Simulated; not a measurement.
# ZrO2: a O vacancy

What does a O vacancy do to the electrons of ZrO2 (Pca2_1 host)? The defect is relaxed in a supercell and its densities are compared with the perfect crystal's.

Method: DFT PBE, scalar-relativistic, plane waves, PAW.

### Step 1. The starting structure

The structure is orthorhombic, space group Pca2_1 (No. 29). Conventional cell: a = 5.260 Å, b = 5.068 Å, c = 5.077 Å, α = 90.00°, β = 90.00°, γ = 90.00°. Zr (site symmetry 1) is surrounded by 7 O at 2.05 to 2.26 Å. Around O (site symmetry 1) lie 3 Zr at 2.05 to 2.15 Å. Around O (site symmetry 1) lie 4 Zr at 2.11 to 2.26 Å.

Structure file:

```
CELL_PARAMETERS angstrom
-5.26000 5.06800 5.07700
5.26000 -5.06800 5.07700
5.26000 5.06800 -5.07700
ATOMIC_POSITIONS crystal
Zr 0.74150 0.36000 0.35150
Zr 0.24150 0.86000 0.35150
Zr 0.24150 0.36000 0.85150
Zr 0.74150 0.86000 0.85150
Zr 0.25850 0.14000 0.14850
Zr 0.75850 0.64000 0.14850
Zr 0.75850 0.14000 0.64850
Zr 0.25850 0.64000 0.64850
Zr 0.00850 0.11000 0.36850
Zr 0.50850 0.61000 0.36850
Zr 0.50850 0.11000 0.86850
Zr 0.00850 0.61000 0.86850
Zr 0.99150 0.39000 0.13150
Zr 0.49150 0.89000 0.13150
Zr 0.49150 0.39000 0.63150
Zr 0.99150 0.89000 0.63150
O 0.91300 0.26650 0.28550
O 0.41300 0.76650 0.28550
O 0.41300 0.26650 0.78550
O 0.91300 0.76650 0.78550
O 0.23100 0.37750 0.21450
O 0.73100 0.87750 0.21450
O 0.73100 0.37750 0.71450
O 0.23100 0.87750 0.71450
O 0.98100 0.01650 0.10350
O 0.48100 0.51650 0.10350
O 0.48100 0.01650 0.60350
O 0.98100 0.51650 0.60350
O 0.66300 0.12750 0.39650
O 0.16300 0.62750 0.39650
O 0.16300 0.12750 0.89650
O 0.66300 0.62750 0.89650
O 0.73150 0.38550 0.11700
O 0.23150 0.88550 0.11700
O 0.23150 0.38550 0.61700
O 0.73150 0.88550 0.61700
O 0.51850 0.36450 0.38300
O 0.01850 0.86450 0.38300
O 0.01850 0.36450 0.88300
O 0.51850 0.86450 0.88300
O 0.26850 0.13550 0.40400
O 0.76850 0.63550 0.40400
O 0.76850 0.13550 0.90400
O 0.26850 0.63550 0.90400
O 0.48150 0.11450 0.09600
O 0.98150 0.61450 0.09600
O 0.98150 0.11450 0.59600
O 0.48150 0.61450 0.59600
```

The runs take a perfect supercell of 48 atoms; the defect goes to fractional position (0.913, 0.267, 0.285).

### Step 2. The perfect supercell

Contents of input.yaml:

```yaml
crystal:
  lattice:
    - [-5.26, 5.068, 5.077]
    - [5.26, -5.068, 5.077]
    - [5.26, 5.068, -5.077]
  atoms:
    - { symbol: Zr, position: [0.7415, 0.36, 0.3515] }
    - { symbol: Zr, position: [0.2415, 0.86, 0.3515] }
    - { symbol: Zr, position: [0.2415, 0.36, 0.8515] }
    - { symbol: Zr, position: [0.7415, 0.86, 0.8515] }
    - { symbol: Zr, position: [0.2585, 0.14, 0.1485] }
    - { symbol: Zr, position: [0.7585, 0.64, 0.1485] }
    - { symbol: Zr, position: [0.7585, 0.14, 0.6485] }
    - { symbol: Zr, position: [0.2585, 0.64, 0.6485] }
    - { symbol: Zr, position: [0.0085, 0.11, 0.3685] }
    - { symbol: Zr, position: [0.5085, 0.61, 0.3685] }
    - { symbol: Zr, position: [0.5085, 0.11, 0.8685] }
    - { symbol: Zr, position: [0.0085, 0.61, 0.8685] }
    - { symbol: Zr, position: [0.9915, 0.39, 0.1315] }
    - { symbol: Zr, position: [0.4915, 0.89, 0.1315] }
    - { symbol: Zr, position: [0.4915, 0.39, 0.6315] }
    - { symbol: Zr, position: [0.9915, 0.89, 0.6315] }
    - { symbol: O, position: [0.913, 0.2665, 0.2855] }
    - { symbol: O, position: [0.413, 0.7665, 0.2855] }
    - { symbol: O, position: [0.413, 0.2665, 0.7855] }
    - { symbol: O, position: [0.913, 0.7665, 0.7855] }
    - { symbol: O, position: [0.231, 0.3775, 0.2145] }
    - { symbol: O, position: [0.731, 0.8775, 0.2145] }
    - { symbol: O, position: [0.731, 0.3775, 0.7145] }
    - { symbol: O, position: [0.231, 0.8775, 0.7145] }
    - { symbol: O, position: [0.981, 0.0165, 0.1035] }
    - { symbol: O, position: [0.481, 0.5165, 0.1035] }
    - { symbol: O, position: [0.481, 0.0165, 0.6035] }
    - { symbol: O, position: [0.981, 0.5165, 0.6035] }
    - { symbol: O, position: [0.663, 0.1275, 0.3965] }
    - { symbol: O, position: [0.163, 0.6275, 0.3965] }
    - { symbol: O, position: [0.163, 0.1275, 0.8965] }
    - { symbol: O, position: [0.663, 0.6275, 0.8965] }
    - { symbol: O, position: [0.7315, 0.3855, 0.117] }
    - { symbol: O, position: [0.2315, 0.8855, 0.117] }
    - { symbol: O, position: [0.2315, 0.3855, 0.617] }
    - { symbol: O, position: [0.7315, 0.8855, 0.617] }
    - { symbol: O, position: [0.5185, 0.3645, 0.383] }
    - { symbol: O, position: [0.0185, 0.8645, 0.383] }
    - { symbol: O, position: [0.0185, 0.3645, 0.883] }
    - { symbol: O, position: [0.5185, 0.8645, 0.883] }
    - { symbol: O, position: [0.2685, 0.1355, 0.404] }
    - { symbol: O, position: [0.7685, 0.6355, 0.404] }
    - { symbol: O, position: [0.7685, 0.1355, 0.904] }
    - { symbol: O, position: [0.2685, 0.6355, 0.904] }
    - { symbol: O, position: [0.4815, 0.1145, 0.096] }
    - { symbol: O, position: [0.9815, 0.6145, 0.096] }
    - { symbol: O, position: [0.9815, 0.1145, 0.596] }
    - { symbol: O, position: [0.4815, 0.6145, 0.596] }
basis:
  ecutwfc: 420
  fft_grid_basis: typed
kpoints:
  mp_grid: { grid: [2, 2, 2] }
hamiltonian:
  xc: pbe
  pseudopotentials: { kind: paw }
scf:
  occupations: { method: gaussian, width: 0.05 }
output:
  forces: true
  stress: false
  eigenvalues: true
  bader: false
  write_density: true
  volumetric_format: npy
```

Command:

```bash
$ dft run input.yaml --threads 4 --pin off --max-ram 10240MiB --backend cpu --events-out ev --progress --plain --runs-dir out
```

Output (excerpt; [...] marks lines left out):

```text
Warning: RAYON_NUM_THREADS=4 ignored (pool sized by the plan → 4); use --threads N
[...]
Pseudopotentials: kind: paw
Pseudopotential: Zr, paw, valence charge 12, recommended cutoff 420 eV (normal), Zr.paw
Pseudopotential: O, paw, valence charge 6, recommended cutoff 420 eV (normal), O.paw
Functional definition: PBE
[...]
Crystal: 48 atoms, lattice volume = 541.364 Å³
Basis set: ecut = 420 eV, 10541 PW (Γ), exchange–correlation on 120×120×120 points (8 copies of the dense FFT grid, shifted against one another)
Bands: 240, of which v1, the nominal top of the filled ones, is band 192 counted from 1 (191 counted from 0)
Symmetry: 16 space group operations
Space group: Pca21 (ITA 29), of the structure as read, at distance tolerance 8.2e-5 Å
[...]
SCF iter   7: F=-85183.043995 eV  HF=-85183.043995 eV  |F-HF|=4.87e-8  |Δ(HF+E_count)|=   1.49e-7  Δρ=3.51e-6  dr2=3.40e-8  ethr=2.60e-11  ⟨swp⟩=8.0  Hψ=5115  notcnv=0
[...]
SCF converged after 7 iterations
Free energy (F): -85183.043995 eV
[...]
E sigma→0 (E₀):  -85183.043995 eV
Fermi energy:    13.231377 eV
[...]
--- Forces (eV/Å), atoms counted from 1 ---
  atom   1  Zr    -0.00444092     0.18116724     0.15126969
  atom   2  Zr    -0.00444092     0.18116724     0.15126969
  atom   3  Zr    -0.00444092     0.18116724     0.15126969
  atom   4  Zr    -0.00444092     0.18116724     0.15126969
  atom   5  Zr     0.00444092    -0.18116724     0.15126969
  atom   6  Zr     0.00444092    -0.18116724     0.15126969
  atom   7  Zr     0.00444092    -0.18116724     0.15126969
  atom   8  Zr     0.00444092    -0.18116724     0.15126969
[...]
--- Band table (eV; the first three rows and the last of 5) ---
[...]
```

Run time: 10 s. Hardware: 4 threads of Intel Xeon Platinum 8259CL at 2.50GHz (Skylake/Cascade Lake), shared host; peak memory 2.9 GiB.

### Step 3. Relaxing the defect cell

Atoms within 3.2 Å of the site are nudged at random by about 0.03 Å, and the nearest get small starting moments, so that symmetry and spin can break.

Contents of input.yaml:

```yaml
crystal:
  lattice:
    - [-5.26, 5.068, 5.077]
    - [5.26, -5.068, 5.077]
    - [5.26, 5.068, -5.077]
  atoms:
    - { symbol: Zr, position: [0.7444268671, 0.3654898824, 0.3609236446], spin: 0.5 }
    - { symbol: Zr, position: [0.2415, 0.86, 0.3515] }
    - { symbol: Zr, position: [0.2415, 0.36, 0.8515] }
    - { symbol: Zr, position: [0.7415, 0.86, 0.8515] }
    - { symbol: Zr, position: [0.2585, 0.14, 0.1485] }
    - { symbol: Zr, position: [0.7585, 0.64, 0.1485] }
    - { symbol: Zr, position: [0.7585, 0.14, 0.6485] }
    - { symbol: Zr, position: [0.2585, 0.64, 0.6485] }
    - { symbol: Zr, position: [0.0117529785, 0.1117977925, 0.3715272925], spin: 0.5 }
    - { symbol: Zr, position: [0.5085, 0.61, 0.3685] }
    - { symbol: Zr, position: [0.5085, 0.11, 0.8685] }
    - { symbol: Zr, position: [0.0085, 0.61, 0.8685] }
    - { symbol: Zr, position: [0.9883989501, 0.3900860503, 0.1300259991], spin: 0.5 }
    - { symbol: Zr, position: [0.4915, 0.89, 0.1315] }
    - { symbol: Zr, position: [0.4915, 0.39, 0.6315] }
    - { symbol: Zr, position: [0.9915, 0.89, 0.6315] }
    - { symbol: O, position: [0.413, 0.7665, 0.2855] }
    - { symbol: O, position: [0.413, 0.2665, 0.7855] }
    - { symbol: O, position: [0.913, 0.7665, 0.7855] }
    - { symbol: O, position: [0.2371366154, 0.3869683195, 0.2168104474] }
    - { symbol: O, position: [0.7310085081, 0.8835277567, 0.2156496504] }
    - { symbol: O, position: [0.731, 0.3775, 0.7145] }
    - { symbol: O, position: [0.231, 0.8775, 0.7145] }
    - { symbol: O, position: [0.984508476, 0.0216372433, 0.1072763368] }
    - { symbol: O, position: [0.481, 0.5165, 0.1035] }
    - { symbol: O, position: [0.481, 0.0165, 0.6035] }
    - { symbol: O, position: [0.9793802316, 0.5189733968, 0.6079289611] }
    - { symbol: O, position: [0.6602758741, 0.1275309569, 0.3918061806] }
    - { symbol: O, position: [0.1666106345, 0.6236621691, 0.3982098928] }
    - { symbol: O, position: [0.163, 0.1275, 0.8965] }
    - { symbol: O, position: [0.663, 0.6275, 0.8965] }
    - { symbol: O, position: [0.7251389346, 0.3827345556, 0.1163478365], spin: 0.5 }
    - { symbol: O, position: [0.2315, 0.8855, 0.117] }
    - { symbol: O, position: [0.2317180469, 0.3840316188, 0.6150775824] }
    - { symbol: O, position: [0.7315, 0.8855, 0.617] }
    - { symbol: O, position: [0.5185, 0.3645, 0.383] }
    - { symbol: O, position: [0.0185, 0.8645, 0.383] }
    - { symbol: O, position: [0.0185, 0.3645, 0.883] }
    - { symbol: O, position: [0.5185, 0.8645, 0.883] }
    - { symbol: O, position: [0.2685, 0.1355, 0.404] }
    - { symbol: O, position: [0.7685, 0.6355, 0.404] }
    - { symbol: O, position: [0.7656221515, 0.1348027343, 0.8981070411] }
    - { symbol: O, position: [0.2685, 0.6355, 0.904] }
    - { symbol: O, position: [0.4815844057, 0.1207441361, 0.10115076] }
    - { symbol: O, position: [0.9815, 0.6145, 0.096] }
    - { symbol: O, position: [0.9815, 0.1145, 0.596] }
    - { symbol: O, position: [0.4815, 0.6145, 0.596] }
magnetization:
  spin_polarized: true
basis:
  ecutwfc: 420
  fft_grid_basis: typed
kpoints:
  mp_grid: { grid: [2, 2, 2] }
hamiltonian:
  xc: pbe
  pseudopotentials: { kind: paw }
scf:
  occupations: { method: gaussian, width: 0.05 }
output:
  forces: true
  stress: false
  eigenvalues: false
  bader: false
  write_density: false
  volumetric_format: npy
  populations: true
relax:
  adjacent_minimum: "off"
  max_steps: 30
  f_tol: 0.05
```

Command:

```bash
$ dft run input.yaml --threads 4 --pin off --max-ram 10240MiB --backend cpu --events-out ev --progress --plain --runs-dir out
```

Output:

```text
settings of this run that can trade accuracy for cost: output.eigenvalues: false. Do not mix this run's numbers with those of runs without the same settings; the input reference describes each key
Warning: RAYON_NUM_THREADS=4 ignored (pool sized by the plan → 4); use --threads N
Engine: dft, x86_64-unknown-linux-gnu
Pseudopotentials: kind: paw
Pseudopotential: Zr, paw, valence charge 12, recommended cutoff 420 eV (normal), Zr.paw
Pseudopotential: O, paw, valence charge 6, recommended cutoff 420 eV (normal), O.paw
Functional definition: PBE
  parameter kappa = 0.804
  parameter beta = 0.06672455060314922
  exchange = pbe_x(kappa = kappa, mu = beta*pi^2/3)
  correlation = pbe_c(beta = beta)
Crystal: 47 atoms, lattice volume = 541.364 Å³
Basis set: ecut = 420 eV, 10541 PW (Γ), exchange–correlation on 120×120×120 points (8 copies of the dense FFT grid, shifted against one another)
Bands: 237, of which v1, the nominal top of the filled ones, is band 189 counted from 1 (188 counted from 0)
Symmetry: 1 space group operations
Space group: P1 (ITA 1), of the structure as read, at distance tolerance 8.2e-5 Å
Magnetic group: BNS 1.1 (UNI 1), of the structure as read, at distance tolerance 8.2e-5 Å
k-points: 8
Non-local potential: Zr, projectors of the file, l = 0: 3, l = 1: 2, l = 2: 2, l = 3: 2
Non-local potential: O, projectors of the file, l = 0: 2, l = 1: 2, l = 2: 1
PAW form: soft (Blöchl's): semilocal exchange-correlation on the pseudo side does not see the compensation charge
PAW one-centre angular grid: Zr, 590 points (default); XC on 64 Gauss nodes
PAW one-centre angular grid: O, 110 points (default); XC on 64 Gauss nodes
Initial density: superposition of atomic densities (chi_scale 0.1, normalization cell, long waves kept (reshape's long-wave potential 0.18 eV rms))
Starting moments: Σ|m| = 2 μB on 4 of 47 sites
Initial wavefunctions: pseudopotential atomic-orbital guess
Functional: x = pbe(κ = 0.804, μ = 0.2195149727645171), c = pbe(β = 0.06672455060314922)
SCF iter   1: F=—  HF=-84611.289097 eV  |F-HF|=—  |Δ(HF+E_count)|=         —  Δρ=2.93e-2 (↑2.87e-2 ↓2.93e-2)  dr2=1.74e1  dr2_m=2.36e-1  M=0.000 μB ∫|m|=0.581 μB  β_m=0.30  ethr=3.10e-3  ⟨swp⟩=4.1  Hψ=14068  notcnv=0  defer=181
Mixer restart at iter 1: flushing history
preconditioner: auto → Resta (q_TF=auto, 2.570 Å⁻¹)  ε∞=4.1  [insulator: Δε(μ)=0.962 eV  Ē_g=16.799 eV  σ=0.050 eV  W_gap=1.00  n_scr=148 (ndim 8)  ℏωp=29.7 eV  f_vac=0.000  D(μ)=0.00/eV (n_scr^D=0)  ε∞_Penn≈4.1]
spin=Collinear: Resta preconditioning applied to the charge; magnetization (m = ρ↑ − ρ↓) channel mixes plain (no charge-response kernel on spin).
SCF iter   2: F=—  HF=-84610.235965 eV  |F-HF|=—  |Δ(HF+E_count)|=    1.05e0  Δρ=2.10e-2 (↑1.99e-2 ↓2.10e-2)  dr2=7.69e0  dr2_m=1.30e-1  M=0.000 μB ∫|m|=0.452 μB  β_m=0.55  ethr=3.10e-3  ⟨swp⟩=2.0  Hψ=4474  notcnv=0  defer=657
SCF iter   3: F=—  HF=-84611.613688 eV  |F-HF|=—  |Δ(HF+E_count)|=    1.38e0  Δρ=7.05e-3 (↑7.05e-3 ↓6.89e-3)  dr2=1.12e0  dr2_m=1.14e-2  M=0.000 μB ∫|m|=0.170 μB  β_m=0.60  ethr=2.03e-3  ⟨swp⟩=2.6  Hψ=6098  notcnv=0  defer=662
SCF iter   4: F=—  HF=-84611.743922 eV  |F-HF|=—  |Δ(HF+E_count)|=   1.30e-1  Δρ=2.35e-3 (↑2.35e-3 ↓2.26e-3)  dr2=8.42e-2  dr2_m=4.26e-4  M=0.000 μB ∫|m|=0.037 μB  β_m=0.75  ethr=2.96e-4  ⟨swp⟩=2.6  Hψ=5988  notcnv=0  defer=650
SCF iter   5: F=—  HF=-84611.805403 eV  |F-HF|=—  |Δ(HF+E_count)|=         —  Δρ=1.13e-3 (↑1.13e-3 ↓1.12e-3)  dr2=2.42e-2  dr2_m=3.23e-5  M=0.000 μB ∫|m|=0.011 μB  β_m=0.75  ethr=2.23e-5  ⟨swp⟩=2.0  Hψ=5909  notcnv=0  defer=650
Mixer restart at iter 5: flushing history
SCF iter   6: F=—  HF=-84611.806192 eV  |F-HF|=—  |Δ(HF+E_count)|=   7.90e-4  Δρ=8.54e-4 (↑8.54e-4 ↓8.51e-4)  dr2=1.31e-2  dr2_m=5.53e-6  M=0.000 μB ∫|m|=0.006 μB  β_m=0.64  ethr=6.41e-6  ⟨swp⟩=2.0  Hψ=5785  notcnv=0  defer=650
SCF iter   7: F=—  HF=-84611.806784 eV  |F-HF|=—  |Δ(HF+E_count)|=   5.92e-4  Δρ=2.53e-4 (↑2.53e-4 ↓2.49e-4)  dr2=1.59e-3  dr2_m=3.39e-6  M=0.000 μB ∫|m|=0.004 μB  β_m=0.82  ethr=3.47e-6  ⟨swp⟩=2.0  Hψ=5708  notcnv=0  defer=650
[... 103 lines left out ...]
    - { symbol: O, position: [0.4106787121808378, 0.7623956260825862, 0.2802881456482865] }
    - { symbol: O, position: [0.4133743761592701, 0.26357362725868916, 0.7841125133409177] }
    - { symbol: O, position: [0.9109352837561169, 0.7622293352248045, 0.7829338006800397] }
    - { symbol: O, position: [0.2310543554043242, 0.3808624236827555, 0.2235223307010232] }
    - { symbol: O, position: [0.7319528537231668, 0.8798880695046043, 0.22002241274635634] }
    - { symbol: O, position: [0.7314077971076809, 0.38028891472430704, 0.7183572963736722] }
    - { symbol: O, position: [0.22903369404363616, 0.8778232028360371, 0.7181785131403979] }
    - { symbol: O, position: [0.9787183594910569, 0.021453821599402123, 0.10456252399388283] }
    - { symbol: O, position: [0.4807908718059997, 0.5093877435934345, 0.10232578656985179] }
    - { symbol: O, position: [0.48026050867603953, 0.01189364088565318, 0.6013182430592429] }
    - { symbol: O, position: [0.9796235791166352, 0.5059043636399225, 0.5970750464102822] }
    - { symbol: O, position: [0.661855462988951, 0.13014174202552234, 0.3994196702659263] }
    - { symbol: O, position: [0.1569519825285716, 0.6290149328348675, 0.3957889277865309] }
    - { symbol: O, position: [0.15891368338918238, 0.1304249416695364, 0.8992216411676548] }
    - { symbol: O, position: [0.6590436102897854, 0.6297362097196451, 0.8996335166312098] }
    - { symbol: O, position: [0.7397172589522867, 0.3847896131435613, 0.12294830171640392] }
    - { symbol: O, position: [0.23075313842037531, 0.8855864877554955, 0.11434508666681498] }
    - { symbol: O, position: [0.22714839465979905, 0.38046205320076315, 0.6104212676113674] }
    - { symbol: O, position: [0.7303339232871903, 0.8843877826105047, 0.6156722259041321] }
    - { symbol: O, position: [0.518493520966305, 0.366073475051089, 0.38610728754816204] }
    - { symbol: O, position: [0.019109289542122043, 0.866859470121007, 0.3846641974272718] }
    - { symbol: O, position: [0.020387290811848785, 0.3670660250914133, 0.8850511589677601] }
    - { symbol: O, position: [0.517994711809918, 0.8658191635852315, 0.8828739143534194] }
    - { symbol: O, position: [0.26841722976645344, 0.1337394694421372, 0.4034113130368425] }
    - { symbol: O, position: [0.7694415236510663, 0.6357007588951729, 0.4046227505771102] }
    - { symbol: O, position: [0.7692311263815543, 0.1349538754873431, 0.9032928140299631] }
    - { symbol: O, position: [0.2708288394293955, 0.6344481227218868, 0.9025230488477154] }
    - { symbol: O, position: [0.4780378623416158, 0.11799097482784848, 0.09598955962907207] }
    - { symbol: O, position: [0.9793699197275271, 0.6175382810336512, 0.09447312919119849] }
    - { symbol: O, position: [0.980662446943132, 0.11633390965260965, 0.5973729441261223] }
    - { symbol: O, position: [0.4803314430436262, 0.615831583276515, 0.5969696040298244] }
--- Löwdin populations: 47 sites ---
  site symbol       q [e]    m [muB]
     0     Zr     10.7347     0.0000
     1     Zr     10.5681    -0.0000
     2     Zr     10.5594    -0.0000
     3     Zr     10.5580    -0.0000
     4     Zr     10.5615     0.0000
     5     Zr     10.5588     0.0000
     6     Zr     10.5606     0.0000
     7     Zr     10.6048    -0.0000
     8     Zr     10.7412     0.0000
     9     Zr     10.5661     0.0000
    10     Zr     10.5667     0.0000
    11     Zr     10.5626    -0.0000
    12     Zr     10.7557    -0.0000
    13     Zr     10.6053     0.0000
    14     Zr     10.5615     0.0000
    15     Zr     10.5623     0.0000
    16      O      6.6744    -0.0000
    17      O      6.6748    -0.0000
    18      O      6.6755    -0.0000
    19      O      6.6639     0.0000
    20      O      6.6610    -0.0000
    21      O      6.6708    -0.0000
    22      O      6.6737    -0.0000
    23      O      6.6663     0.0000
    24      O      6.6712    -0.0000
    25      O      6.6724    -0.0000
    26      O      6.6606    -0.0000
    27      O      6.6578     0.0000
    28      O      6.6581     0.0000
    29      O      6.6703    -0.0000
    30      O      6.6731    -0.0000
    31      O      6.6643     0.0000
    32      O      6.6727    -0.0000
    33      O      6.6642    -0.0000
    34      O      6.6697     0.0000
    35      O      6.6700    -0.0000
    36      O      6.6692    -0.0000
    37      O      6.6712    -0.0000
    38      O      6.6691    -0.0000
    39      O      6.6678     0.0000
    40      O      6.6725     0.0000
    41      O      6.6667     0.0000
    42      O      6.6766    -0.0000
    43      O      6.6656     0.0000
    44      O      6.6676    -0.0000
    45      O      6.6685    -0.0000
    46      O      6.6707     0.0000
  spilling = 0.004345 (of n_electrons = 378.000000)
settings of this run that can trade accuracy for cost: output.eigenvalues: false. Do not mix this run's numbers with those of runs without the same settings; the input reference describes each key
```

Run time: 2.7 min. Hardware: 4 threads of Intel Xeon Platinum 8259CL at 2.50GHz (Skylake/Cascade Lake), shared host; peak memory 3.6 GiB.

```tsv
step	energy from step 1 (eV)	largest force component (eV/Å)
1	0.000	0.909
2	-0.252	0.579
3	-0.377	0.136
4	-0.382	0.101
5	-0.386	0.017
```

(Continued in part 2 of 4.)
